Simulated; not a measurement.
# BP: a two-dimensional strain map

The task, for BP: map the energy over biaxial and axial strain.

Computed with an electronic-structure code (DFT LDA, scalar-relativistic, plane waves, PAW, unless a step's input says otherwise).

## (1) The starting structure

It takes space group P6_3mc (No. 186, hexagonal). The conventional cell has a = 3.188 Å, b = 3.188 Å, c = 5.290 Å, α = 90.00°, β = 90.00°, γ = 120.00°. B (site symmetry 3m) has 4 P at 1.96 to 1.98 Å as nearest neighbours. Around P (site symmetry 3m) lie 4 B at 1.96 to 1.98 Å.

As a file:

```
CELL_PARAMETERS angstrom
3.18832 0.00000 0.00000
-1.59416 2.76116 0.00000
0.00000 0.00000 5.29007
ATOMIC_POSITIONS crystal
B 0.66667 0.33333 0.50041
B 0.33333 0.66667 0.00041
P 0.66667 0.33333 0.87459
P 0.33333 0.66667 0.37459
```

It goes back to an entry of the Materials Project, which need not be the stable form.

No relaxation comes first: the listed cell is the starting point.

## (2) Zero of energy

Reference values: F = -1753.2175 eV; pressure -4.72 GPa; largest force 0.005 eV/Å; gap on the mesh 0.91 eV. It was computed beforehand with the settings of the runs below.

## (3) Setting up a two-dimensional strain map

The cell is strained by p along both x and y and by q along z, with fractional coordinates fixed.

## (4) At p = -0.050, q = -0.050

The input, input.yaml:

```yaml
crystal:
  lattice:
    - [3.0288998543, 0.0, 0.0]
    - [-1.5144499272, 2.6231042194, 0.0]
    - [0.0, 0.0, 5.0255698535]
  atoms:
    - { symbol: B, position: [0.6666666667, 0.3333333333, 0.50040734] }
    - { symbol: B, position: [0.3333333333, 0.6666666667, 0.00040734] }
    - { symbol: P, position: [0.6666666667, 0.3333333333, 0.87459266] }
    - { symbol: P, position: [0.3333333333, 0.6666666667, 0.37459266] }
basis:
  ecutwfc: 420
kpoints:
  mp_grid: { grid: [12, 12, 6] }
hamiltonian:
  xc: lda
scf:
  occupations: { method: gaussian, width: 0.05 }
output:
  forces: true
  stress: true
  eigenvalues: true
```

On the command line:

```sh
dft run input.yaml --threads 1 --pin off --max-ram 1228MiB --backend cpu --events-out ev --progress --plain --runs-dir out
```

Output (excerpt; [...] marks lines left out):

```text
Warning: RAYON_NUM_THREADS=1 ignored (pool sized by the plan → 1); use --threads N
[...]
Pseudopotentials: kind: paw
Pseudopotential: B, paw, valence charge 3, recommended cutoff 420 eV (normal), B.paw
Pseudopotential: P, paw, valence charge 5, recommended cutoff 420 eV (normal), P.paw
Functional definition: SPW92
[...]
Crystal: 4 atoms, lattice volume = 39.929 Å³
Basis set: ecut = 420 eV, 761 PW (Γ)
Bands: 12, of which v1, the nominal top of the filled ones, is band 8 counted from 1 (7 counted from 0)
Symmetry: 12 space group operations
Space group: P63mc (ITA 186), of the structure as read, at distance tolerance 3.4e-5 Å
k-points: 76 of 864 (time reversal used)
[...]
SCF iter   1: F=—  HF=-1752.815102 eV  |F-HF|=—  |Δ(HF+E_count)|=         —  Δρ=5.89e-3  dr2=8.54e-3  ethr=1.77e-3  ⟨swp⟩=6.1  Hψ=6470  notcnv=0
[...]
SCF iter   6: F=-1752.813335 eV  HF=-1752.813335 eV  |F-HF|=8.00e-11  |Δ(HF+E_count)|=   1.41e-9  Δρ=1.46e-6  dr2=2.96e-10  ethr=1.93e-10  ⟨swp⟩=2.4  Hψ=3785  notcnv=0
[...]
SCF converged after 6 iterations
Free energy (F): -1752.813335 eV
[...]
E sigma→0 (E₀):  -1752.813335 eV
Entropy (-TS):   -0.000001 eV (-0.000 meV/atom)
Fermi energy:    11.806224 eV
[...]
--- Forces (eV/Å), atoms counted from 1 ---
  atom   1  B     -0.00000000     0.00000000     0.09730028
  atom   2  B      0.00000000    -0.00000000     0.09730028
  atom   3  P     -0.00000000     0.00000000    -0.09729281
  atom   4  P      0.00000000    -0.00000000    -0.09729281
[...]
--- Stress (GPa, compression-positive) ---
       27.877462      -0.000000      -0.000000
       -0.000000      27.877462      -0.000000
       -0.000000      -0.000000      28.345481
  P = ⅓ Tr σ = 28.0335 GPa (280.335 kbar)
--- Band table (eV; the first three rows and the last of 76) ---
  k-point 0: bands = ["-5.5490", "-1.7047", "1.0998", "9.3084", "9.3084", "11.1604", "11.6912", "11.6912", "14.5247", "14.5247", "15.0930", "15.7329"]
[...]
```

Run time: 2 s. Hardware: 1 thread of an x86-64 CPU, shared host; peak memory 0.38 GiB.

## (5) At p = -0.050, q = 0.000

input.yaml: that of step 4 with these lines changed.

```diff
@@ -4,3 +4,3 @@
     - [-1.5144499272, 2.6231042194, 0.0]
-    - [0.0, 0.0, 5.0255698535]
+    - [0.0, 0.0, 5.29007353]
   atoms:
```

On the command line:

```sh
dft run input.yaml --threads 1 --pin off --max-ram 1228MiB --backend cpu --events-out ev --progress --plain --runs-dir out
```

Output (excerpt; [...] marks lines left out):

```text
[...]
SCF converged after 6 iterations
Free energy (F): -1752.965261 eV
[...]
E sigma→0 (E₀):  -1752.965261 eV
Fermi energy:    11.120878 eV
[...]
--- Forces (eV/Å), atoms counted from 1 ---
  atom   1  B      0.00000000     0.00000000     0.59131767
  atom   2  B      0.00000000     0.00000000     0.59131767
  atom   3  P     -0.00000000     0.00000000    -0.59130594
  atom   4  P     -0.00000000    -0.00000000    -0.59130594
[...]
--- Stress (GPa, compression-positive) ---
       25.124796       0.000000       0.000000
       -0.000000      25.124796      -0.000000
        0.000000      -0.000000      -3.027101
  P = ⅓ Tr σ = 15.7408 GPa (157.408 kbar)
--- Band table (eV; the first three rows and the last of 76) ---
  k-point 0: bands = ["-5.8377", "-2.6748", "0.7476", "9.0120", "9.0120", "10.2118", "10.9180", "10.9180", "13.1412", "14.1299", "14.1299", "15.4861"]
[...]
```

Run time: 2.9 s. Hardware: 1 thread of an x86-64 CPU, shared host; peak memory 0.38 GiB.

## (6) Point p = -0.050, q = 0.050

input.yaml: that of step 5 with these lines changed.

```diff
@@ -4,3 +4,3 @@
     - [-1.5144499272, 2.6231042194, 0.0]
-    - [0.0, 0.0, 5.29007353]
+    - [0.0, 0.0, 5.5545772065]
   atoms:
```

On the command line:

```sh
dft run input.yaml --threads 1 --pin off --max-ram 1228MiB --backend cpu --events-out ev --progress --plain --runs-dir out
```

Output (excerpt; [...] marks lines left out):

```text
[...]
SCF converged after 6 iterations
Free energy (F): -1752.780738 eV
[...]
E sigma→0 (E₀):  -1752.780738 eV
Fermi energy:    10.512343 eV
[...]
--- Forces (eV/Å), atoms counted from 1 ---
  atom   1  B     -0.00000000     0.00000000     0.63429437
  atom   2  B      0.00000000    -0.00000000     0.63429437
  atom   3  P     -0.00000000     0.00000000    -0.63428289
  atom   4  P      0.00000000    -0.00000000    -0.63428289
[...]
--- Stress (GPa, compression-positive) ---
       22.493365      -0.000000       0.000000
       -0.000000      22.493365       0.000000
        0.000000      -0.000000     -23.636920
  P = ⅓ Tr σ = 7.1166 GPa (71.166 kbar)
--- Band table (eV; the first three rows and the last of 76) ---
  k-point 0: bands = ["-6.1198", "-3.5262", "0.4443", "8.7184", "8.7184", "9.2947", "10.2373", "10.2373", "11.3758", "13.7600", "13.7600", "15.2275"]
[...]
```

It took 2.4 s on 1 thread of an x86-64 CPU, shared host; peak memory 0.38 GiB.

## (7) At p = 0.000, q = -0.050

input.yaml: that of step 6 with these lines changed.

```diff
@@ -2,5 +2,5 @@
   lattice:
-    - [3.0288998543, 0.0, 0.0]
-    - [-1.5144499272, 2.6231042194, 0.0]
-    - [0.0, 0.0, 5.5545772065]
+    - [3.1883156361, 0.0, 0.0]
+    - [-1.5941578181, 2.7611623362, 0.0]
+    - [0.0, 0.0, 5.0255698535]
   atoms:
```

On the command line:

```sh
dft run input.yaml --threads 1 --pin off --max-ram 1228MiB --backend cpu --events-out ev --progress --plain --runs-dir out
```

Output (excerpt; [...] marks lines left out):

```text
[...]
SCF converged after 6 iterations
Free energy (F): -1753.092655 eV
[...]
E sigma→0 (E₀):  -1753.092655 eV
Fermi energy:    10.496458 eV
[...]
--- Forces (eV/Å), atoms counted from 1 ---
  atom   1  B     -0.00000000    -0.00000000    -0.58254547
  atom   2  B      0.00000000     0.00000000    -0.58254547
  atom   3  P      0.00000000     0.00000000     0.58254129
  atom   4  P      0.00000000    -0.00000000     0.58254129
[...]
--- Stress (GPa, compression-positive) ---
       -4.277050      -0.000000       0.000000
       -0.000000      -4.277050      -0.000000
       -0.000000      -0.000000      23.888465
  P = ⅓ Tr σ = 5.1115 GPa (51.115 kbar)
--- Band table (eV; the first three rows and the last of 76) ---
  k-point 0: bands = ["-6.0952", "-2.1783", "0.3731", "7.5544", "7.5544", "9.7309", "10.1763", "10.1763", "12.4641", "12.4641", "12.8056", "14.3457"]
[...]
```

Wall time 2.8 s (1 thread of an x86-64 CPU, shared host); peak memory 0.38 GiB.

## (8) Point p = 0.000, q = 0.050

input.yaml: that of step 7 with these lines changed.

```diff
@@ -4,3 +4,3 @@
     - [-1.5941578181, 2.7611623362, 0.0]
-    - [0.0, 0.0, 5.0255698535]
+    - [0.0, 0.0, 5.5545772065]
   atoms:
```

On the command line:

```sh
dft run input.yaml --threads 1 --pin off --max-ram 1228MiB --backend cpu --events-out ev --progress --plain --runs-dir out
```

Output (excerpt; [...] marks lines left out):

```text
[...]
SCF converged after 6 iterations
Free energy (F): -1753.002635 eV
[...]
E sigma→0 (E₀):  -1753.002635 eV
Fermi energy:    9.264485 eV
[...]
--- Forces (eV/Å), atoms counted from 1 ---
  atom   1  B     -0.00000000    -0.00000000     0.11891520
  atom   2  B      0.00000000     0.00000000     0.11891520
  atom   3  P      0.00000000    -0.00000000    -0.11891469
  atom   4  P      0.00000000     0.00000000    -0.11891469
[...]
--- Stress (GPa, compression-positive) ---
       -5.160457      -0.000000      -0.000000
       -0.000000      -5.160457      -0.000000
       -0.000000      -0.000000     -23.463000
  P = ⅓ Tr σ = -11.2613 GPa (-112.613 kbar)
--- Band table (eV; the first three rows and the last of 76) ---
  k-point 0: bands = ["-6.5774", "-3.9062", "-0.2201", "7.0362", "7.0362", "8.2039", "8.7246", "8.7246", "10.8907", "11.7992", "11.7992", "12.3984"]
[...]
```

It took 2.4 s on 1 thread of an x86-64 CPU, shared host; peak memory 0.39 GiB.

## (9) p = 0.050, q = -0.050

input.yaml: that of step 8 with these lines changed.

```diff
@@ -2,5 +2,5 @@
   lattice:
-    - [3.1883156361, 0.0, 0.0]
-    - [-1.5941578181, 2.7611623362, 0.0]
-    - [0.0, 0.0, 5.5545772065]
+    - [3.3477314179, 0.0, 0.0]
+    - [-1.673865709, 2.899220453, 0.0]
+    - [0.0, 0.0, 5.0255698535]
   atoms:
```

On the command line:

```sh
dft run input.yaml --threads 1 --pin off --max-ram 1228MiB --backend cpu --events-out ev --progress --plain --runs-dir out
```

Output (excerpt; [...] marks lines left out):

```text
[...]
SCF converged after 6 iterations
Free energy (F): -1752.671271 eV
[...]
E sigma→0 (E₀):  -1752.671271 eV
Fermi energy:    9.084617 eV
[...]
--- Forces (eV/Å), atoms counted from 1 ---
  atom   1  B      0.00000000    -0.00000000    -0.91881795
  atom   2  B     -0.00000000     0.00000000    -0.91881795
  atom   3  P     -0.00000000    -0.00000000     0.91880404
  atom   4  P     -0.00000000     0.00000000     0.91880404
[...]
--- Stress (GPa, compression-positive) ---
      -23.599095       0.000000       0.000000
        0.000000     -23.599095      -0.000000
        0.000000      -0.000000      20.909404
  P = ⅓ Tr σ = -8.7629 GPa (-87.629 kbar)
--- Band table (eV; the first three rows and the last of 76) ---
  k-point 0: bands = ["-6.5854", "-2.6305", "-0.2947", "6.0638", "6.0638", "8.3083", "8.8869", "8.8869", "10.2815", "10.7118", "10.7118", "13.3850"]
[...]
```

It took 2.6 s on 1 thread of an x86-64 CPU, shared host; peak memory 0.39 GiB.

## (10) At p = 0.050, q = 0.000

input.yaml: that of step 9 with these lines changed.

```diff
@@ -4,3 +4,3 @@
     - [-1.673865709, 2.899220453, 0.0]
-    - [0.0, 0.0, 5.0255698535]
+    - [0.0, 0.0, 5.29007353]
   atoms:
```

On the command line:

```sh
dft run input.yaml --threads 1 --pin off --max-ram 1228MiB --backend cpu --events-out ev --progress --plain --runs-dir out
```

Output (excerpt; [...] marks lines left out):

```text
[...]
SCF converged after 6 iterations
Free energy (F): -1752.782985 eV
[...]
E sigma→0 (E₀):  -1752.782985 eV
Fermi energy:    8.567377 eV
[...]
--- Forces (eV/Å), atoms counted from 1 ---
  atom   1  B      0.00000000    -0.00000000    -0.27228852
  atom   2  B     -0.00000000     0.00000000    -0.27228852
  atom   3  P     -0.00000000    -0.00000000     0.27228100
  atom   4  P      0.00000000     0.00000000     0.27228100
[...]
--- Stress (GPa, compression-positive) ---
      -22.711250      -0.000000       0.000000
       -0.000000     -22.711250       0.000000
        0.000000       0.000000      -5.168230
  P = ⅓ Tr σ = -16.8636 GPa (-168.636 kbar)
--- Band table (eV; the first three rows and the last of 76) ---
  k-point 0: bands = ["-6.7888", "-3.4950", "-0.5939", "5.8387", "5.8387", "7.7083", "8.1168", "8.1168", "10.1141", "10.4159", "10.4159", "11.9658"]
[...]
```

It took 2.8 s on 1 thread of an x86-64 CPU, shared host; peak memory 0.4 GiB.

## (11) Point p = 0.050, q = 0.050

input.yaml: that of step 10 with these lines changed.

```diff
@@ -4,3 +4,3 @@
     - [-1.673865709, 2.899220453, 0.0]
-    - [0.0, 0.0, 5.29007353]
+    - [0.0, 0.0, 5.5545772065]
   atoms:
```

On the command line:

```sh
dft run input.yaml --threads 1 --pin off --max-ram 1228MiB --backend cpu --events-out ev --progress --plain --runs-dir out
```

Output (excerpt; [...] marks lines left out):

```text
[...]
SCF converged after 6 iterations
Free energy (F): -1752.553923 eV
[...]
E sigma→0 (E₀):  -1752.553923 eV
Fermi energy:    8.099017 eV
[...]
--- Forces (eV/Å), atoms counted from 1 ---
  atom   1  B      0.00000000     0.00000000    -0.07820410
  atom   2  B     -0.00000000    -0.00000000    -0.07820410
  atom   3  P      0.00000000     0.00000000     0.07819560
  atom   4  P      0.00000000    -0.00000000     0.07819560
[...]
--- Stress (GPa, compression-positive) ---
      -21.903761      -0.000000      -0.000000
       -0.000000     -21.903761       0.000000
        0.000000       0.000000     -22.170826
  P = ⅓ Tr σ = -21.9928 GPa (-219.928 kbar)
--- Band table (eV; the first three rows and the last of 76) ---
  k-point 0: bands = ["-6.9905", "-4.2614", "-0.8382", "5.6102", "5.6102", "7.0961", "7.4448", "7.4448", "9.9343", "10.1309", "10.1309", "10.4448"]
[...]
```

It took 2.8 s on 1 thread of an x86-64 CPU, shared host; peak memory 0.39 GiB.

(Part 1 of 2 ends here.)
